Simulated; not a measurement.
# Ge: symmetry broken, then relaxed and further scans, part 3 of 4

The task, for Ge: break the symmetry and see whether a relaxation comes back and disturb the structure and relax it again.

DFT PBE, scalar-relativistic, plane waves, PAW. Earlier steps stand in the parts before.

### Step 13. The reference: the undisturbed cell on the scan's mesh

input.yaml reads:

```yaml
crystal:
  lattice:
    - [0.0, -2.8805347708, -2.8805347708]
    - [0.0, 2.8805347708, -2.8805347708]
    - [5.7610695416, 0.0, 0.0]
  atoms:
    - { symbol: Ge, position: [0.5, 0.5, 0.0] }
    - { symbol: Ge, position: [0.0, 0.0, 0.5] }
    - { symbol: Ge, position: [0.0, 0.5, 0.25] }
    - { symbol: Ge, position: [0.5, 0.0, 0.75] }
basis:
  ecutwfc: 420
kpoints:
  mp_grid: { grid: [8, 8, 6] }
hamiltonian:
  xc: pbe
scf:
  occupations: { method: gaussian, width: 0.15 }
output:
  forces: true
  stress: true
  eigenvalues: true
```

Launch:

```sh
$ dft run input.yaml --threads 1 --pin off --max-ram 2560MiB --backend cpu --events-out ev --progress --plain --runs-dir out
```

What it wrote:

```text
Warning: RAYON_NUM_THREADS=1 ignored (pool sized by the plan → 1); use --threads N
Engine: dft, aarch64-unknown-linux-gnu
Pseudopotentials: kind: paw
Pseudopotential: Ge, paw, valence charge 14, recommended cutoff 420 eV (normal), Ge.paw
Functional definition: PBE
  parameter kappa = 0.804
  parameter beta = 0.06672455060314922
  exchange = pbe_x(kappa = kappa, mu = beta*pi^2/3)
  correlation = pbe_c(beta = beta)
Crystal: 4 atoms, lattice volume = 95.605 Å³
Basis set: ecut = 420 eV, 1875 PW (Γ), exchange–correlation on 60×60×80 points (8 copies of the dense FFT grid, shifted against one another)
Bands: 34, of which v1, the nominal top of the filled ones, is band 28 counted from 1 (27 counted from 0)
Symmetry: 32 space group operations
Space group: Fd-3m (ITA 227), of the structure as read, at distance tolerance 4.6e-5 Å
k-points: 60 of 384
Non-local potential: Ge, projectors of the file, l = 0: 2, l = 1: 2, l = 2: 3, l = 3: 1
PAW form: soft (Blöchl's): semilocal exchange-correlation on the pseudo side does not see the compensation charge
PAW one-centre angular grid: Ge, 590 points (default); XC on 64 Gauss nodes
Initial density: superposition of atomic densities (neutral atoms: chi_scale 0, normalization atom), corrected by the library's trained network
Initial wavefunctions: pseudopotential atomic-orbital guess
Functional: x = pbe(κ = 0.804, μ = 0.2195149727645171), c = pbe(β = 0.06672455060314922)
SCF iter   1: F=—  HF=-17179.931499 eV  |F-HF|=—  |Δ(HF+E_count)|=         —  Δρ=1.59e-3  dr2=2.96e-3  ethr=1.77e-3  ⟨swp⟩=5.4  Hψ=7533  notcnv=0
preconditioner: auto → Kerker (q_TF=auto, 2.496 Å⁻¹)  [metal: Δε(μ)=0.087 eV  Ē_g=22.436 eV  σ=0.150 eV  W_gap=0.30  n_scr=28 (ndim 8)  ℏωp=28.4 eV  f_vac=0.093  D(μ)=0.20/eV (n_scr^D=0)]
SCF iter   2: F=—  HF=-17179.930182 eV  |F-HF|=—  |Δ(HF+E_count)|=   1.32e-3  Δρ=1.26e-3  dr2=1.90e-3  ethr=5.29e-6  ⟨swp⟩=2.0  Hψ=3752  notcnv=0
SCF iter   3: F=—  HF=-17179.930136 eV  |F-HF|=—  |Δ(HF+E_count)|=   4.55e-5  Δρ=7.08e-4  dr2=8.64e-4  ethr=3.39e-6  ⟨swp⟩=2.5  Hψ=3261  notcnv=0
SCF iter   4: F=—  HF=-17179.930438 eV  |F-HF|=—  |Δ(HF+E_count)|=   3.02e-4  Δρ=4.23e-4  dr2=7.96e-5  ethr=1.54e-6  ⟨swp⟩=2.0  Hψ=2423  notcnv=0
SCF iter   5: F=—  HF=-17179.930435 eV  |F-HF|=—  |Δ(HF+E_count)|=   3.00e-6  Δρ=7.09e-5  dr2=6.87e-6  ethr=1.42e-7  ⟨swp⟩=2.0  Hψ=3621  notcnv=0
SCF iter   6: F=—  HF=-17179.930507 eV  |F-HF|=—  |Δ(HF+E_count)|=   7.18e-5  Δρ=3.98e-5  dr2=7.06e-7  ethr=1.23e-8  ⟨swp⟩=2.0  Hψ=3624  notcnv=0
SCF iter   7: F=—  HF=-17179.930507 eV  |F-HF|=—  |Δ(HF+E_count)|=   1.15e-7  Δρ=1.50e-5  dr2=9.40e-8  ethr=1.79e-10  ⟨swp⟩=5.3  Hψ=8696  notcnv=0
SCF iter   8: F=-17179.930507 eV  HF=-17179.930507 eV  |F-HF|=1.60e-8  |Δ(HF+E_count)|=   6.25e-8  Δρ=3.90e-6  dr2=6.23e-9  ethr=1.68e-10  ⟨swp⟩=4.0  Hψ=6252  notcnv=0
SCF 1 converged in 8 iterations: F = -17179.930507 eV  dr2 = 6.23e-9
SCF converged after 8 iterations
Free energy (F): -17179.930507 eV
Harris-Foulkes:  -17179.930507 eV  (|F-HF|=1.60e-8)
Internal energy: -17179.928217 eV  (E = F + TS)
E sigma→0 (E₀):  -17179.929362 eV
Entropy (-TS):   -0.002290 eV (-0.572 meV/atom)
Fermi energy:    7.864566 eV
--- Per-component energies (eV) ---
  E_band       = -630.990851
  E_kinetic    = 443.463607
  E_local      = -10036.624845  (includes V_loc(G=0)·N_el)
  E_nonlocal   = 1672.708750
  E_hartree    = 4398.145771
  E_xc         = -301.189036
  E_vxc        = -256.934592  (∫ρ·V_xc dr)
  E_paw        = -8078.481943  (= ΣΔE_a)
  E_vpaw       = -1249.906459  (= ΣTr[D̂ρ^β])
  E_aug_tail   = 0.001562  (compensation charges beyond the density's cutoff)
  E_ewald      = -5277.952082
  E_smearing   = -0.002290  (= −TS)
  E_closure    = -0.000000  (closes the sum)
  Σ components = -17179.930507   (vs F -17179.930507, Δ=0.00e0)
--- Forces (eV/Å), atoms counted from 1 ---
  atom   1  Ge     0.00000000     0.00000000     0.00000000
  atom   2  Ge     0.00000000    -0.00000000     0.00000000
  atom   3  Ge     0.00000000     0.00000000    -0.00000000
  atom   4  Ge     0.00000000     0.00000000    -0.00000000
  max |Σ_I F_I| component: 5.55e-17 eV/Å
--- Stress (GPa, compression-positive) ---
       -0.028849       0.000000       0.000000
        0.000000       0.079613       0.000000
        0.000000       0.000000       0.079613
  P = ⅓ Tr σ = 0.0435 GPa (0.435 kbar)
--- Band table (eV; the first three rows and the last of 60) ---
  k-point 0: bands = ["-16.8856", "-16.8856", "-16.8557", "-16.8557", "-16.8549", "-16.8243", "-16.8233", "-16.8091", "-16.8091", "-16.7248", "-16.7248", "-16.6753", "-16.6753", "-16.6400", "-16.6400", "-16.6393", "-16.6318", "-16.6308", "-16.5936", "-16.5936", "-4.4962", "-0.8139", "-0.8139", "4.9862", "4.9862", "7.4201", "7.8749", "7.8752", "7.8752", "8.6908", "8.6908", "10.4001", "10.4003", "10.4003"]
  k-point 1: bands = ["-16.8839", "-16.8839", "-16.8589", "-16.8580", "-16.8580", "-16.8328", "-16.8198", "-16.8140", "-16.7803", "-16.7498", "-16.7040", "-16.7000", "-16.6573", "-16.6505", "-16.6366", "-16.6366", "-16.6339", "-16.6213", "-16.5965", "-16.5965", "-4.3886", "-1.8934", "0.4042", "5.0985", "5.0985", "6.0984", "7.4431", "7.4431", "8.5089", "9.1457", "9.1502", "10.0814", "10.9689", "10.9689"]
  k-point 2: bands = ["-16.8789", "-16.8789", "-16.8641", "-16.8641", "-16.8625", "-16.8500", "-16.8098", "-16.7918", "-16.7735", "-16.7484", "-16.7344", "-16.6845", "-16.6772", "-16.6431", "-16.6314", "-16.6275", "-16.6275", "-16.6161", "-16.6045", "-16.6045", "-4.0673", "-2.8080", "1.7306", "4.5981", "5.4309", "5.4309", "6.6744", "6.6744", "8.5976", "9.4732", "9.8249", "10.3061", "12.1397", "12.1397"]
  k-point 59: bands = ["-16.8968", "-16.8968", "-16.8968", "-16.8968", "-16.7734", "-16.7734", "-16.7734", "-16.7734", "-16.7310", "-16.7310", "-16.7310", "-16.7310", "-16.7043", "-16.7043", "-16.7043", "-16.7043", "-16.5830", "-16.5830", "-16.5830", "-16.5830", "-0.7316", "-0.7316", "-0.7316", "-0.7316", "4.2233", "4.2233", "4.2233", "4.2233", "11.9788", "11.9788", "11.9788", "11.9788", "12.5523", "12.5523"]
```

It took 11 s on 1 thread of Arm Neoverse V2, shared host; peak memory 0.41 GiB.

The cell is repeated 2 times, 4 atoms in all. Reference values: F = -17179.9305 eV; pressure 0.04 GPa; largest force 0.000 eV/Å; gap on the mesh none (metal).

### Step 14. Breaking the symmetry

Cell sheared at random, sigma 0.01, atoms nudged by 0.01 Å. Displacements in the unstrained cell, with the mean shift removed:

| atom | ux (Å) | uy (Å) | uz (Å) |
| --- | --- | --- | --- |
| Ge1 | 0.020 | -0.001 | 0.016 |
| Ge2 | -0.009 | 0.008 | -0.002 |
| Ge3 | -0.006 | -0.006 | -0.001 |
| Ge4 | -0.005 | -0.001 | -0.013 |

Strain (xx, yy, zz, yz, xz, xy; engineering shear): (0.0142, -0.0053, -0.0089, 0.0052, 0.0095, 0.0073).

### Step 15. Single point of the disturbed structure

input.yaml reads:

```yaml
crystal:
  lattice:
    - [-0.0241147828, -2.8727054013, -2.8624270209]
    - [-0.0032230726, 2.8577194733, -2.8474410929]
    - [5.8429156364, 0.0208917102, 0.0273378553]
  atoms:
    - { symbol: Ge, position: [0.4974560603, 0.4970412864, 0.0035555756] }
    - { symbol: Ge, position: [-0.0010671574, 0.0017237239, 0.49836105] }
    - { symbol: Ge, position: [0.001090941, 0.4991204888, 0.248938861] }
    - { symbol: Ge, position: [0.5025201561, 0.0021145009, 0.7491445135] }
basis:
  ecutwfc: 420
kpoints:
  mp_grid: { grid: [8, 8, 6] }
hamiltonian:
  xc: pbe
scf:
  occupations: { method: gaussian, width: 0.15 }
output:
  forces: true
  stress: true
  eigenvalues: true
```

Launch:

```sh
$ dft run input.yaml --threads 1 --pin off --max-ram 2560MiB --backend cpu --events-out ev --progress --plain --runs-dir out
```

What it wrote (excerpt; [...] marks lines left out):

```text
Warning: RAYON_NUM_THREADS=1 ignored (pool sized by the plan → 1); use --threads N
[...]
Pseudopotentials: kind: paw
Pseudopotential: Ge, paw, valence charge 14, recommended cutoff 420 eV (normal), Ge.paw
Functional definition: PBE
[...]
Crystal: 4 atoms, lattice volume = 95.586 Å³
Basis set: ecut = 420 eV, 1873 PW (Γ), exchange–correlation on 60×54×80 points (8 copies of the dense FFT grid, shifted against one another)
[...]
--- Forces (eV/Å), atoms counted from 1 ---
  atom   1  Ge    -0.26236960     0.08258204    -0.17216822
  atom   2  Ge     0.13343624    -0.08690679     0.01170120
  atom   3  Ge     0.07410388     0.08394570    -0.00857381
  atom   4  Ge     0.05482921    -0.07962045     0.16904053
[...]
--- Stress (GPa, compression-positive) ---
       -0.956118      -0.174015      -0.485956
       -0.174015       0.487244      -0.106034
       -0.485956      -0.106034       0.700128
  P = ⅓ Tr σ = 0.0771 GPa (0.771 kbar)
--- Band table (eV; the first three rows and the last of 196) ---
[...]
```

Wall time 54 s (1 thread of Arm Neoverse V2, shared host); peak memory 0.64 GiB.

### Step 16. Changing settings: occupations.method methfessel_paxton, occupations.width 0.2, preconditioner none

Edit input.yaml of step 15 so:

```diff
@@ -17,6 +17,7 @@
 scf:
-  occupations: { method: gaussian, width: 0.15 }
+  occupations: { method: methfessel_paxton, width: 0.2 }
+  mixing: { preconditioner: none }
 output:
   forces: true
+  eigenvalues: true
   stress: true
-  eigenvalues: true
```

Launch:

```sh
$ dft run input.yaml --threads 1 --pin off --max-ram 2560MiB --backend cpu --events-out ev --progress --plain --runs-dir out
```

What it wrote (excerpt; [...] marks lines left out):

```text
Warning: RAYON_NUM_THREADS=1 ignored (pool sized by the plan → 1); use --threads N
[...]
Pseudopotentials: kind: paw
Pseudopotential: Ge, paw, valence charge 14, recommended cutoff 420 eV (normal), Ge.paw
Functional definition: PBE
[...]
Crystal: 4 atoms, lattice volume = 95.586 Å³
Basis set: ecut = 420 eV, 1873 PW (Γ), exchange–correlation on 60×54×80 points (8 copies of the dense FFT grid, shifted against one another)
[...]
--- Forces (eV/Å), atoms counted from 1 ---
  atom   1  Ge    -0.26241844     0.08242456    -0.17246216
  atom   2  Ge     0.13362330    -0.08716349     0.01151084
  atom   3  Ge     0.07403121     0.08419121    -0.00838568
  atom   4  Ge     0.05476377    -0.07945273     0.16933719
[...]
--- Stress (GPa, compression-positive) ---
       -0.972804      -0.174189      -0.486060
       -0.174189       0.478382      -0.108274
       -0.486060      -0.108274       0.691931
  P = ⅓ Tr σ = 0.0658 GPa (0.658 kbar)
--- Band table (eV; the first three rows and the last of 196) ---
[...]
```

Wall time 60 s (1 thread of Arm Neoverse V2, shared host); peak memory 0.64 GiB.

| run | ending | energy change | pressure (GPa) | gap (eV) | force (eV/Å) | cycles | time |
| --- | --- | --- | --- | --- | --- | --- | --- |
| step 15 | converged | 0 | 0.1 | 0.00 | 0.32 | 8 | 54 s |
| variant | converged | 0.0 meV/atom (σ→0) | 0.1 | 0.00 | 0.32 | 7 | 60 s |

Changing the smearing and mixing leaves the energy as it was (0.0 meV/atom). Cost: 7 SCF cycles against 8.

(Continued in part 4 of 4.)
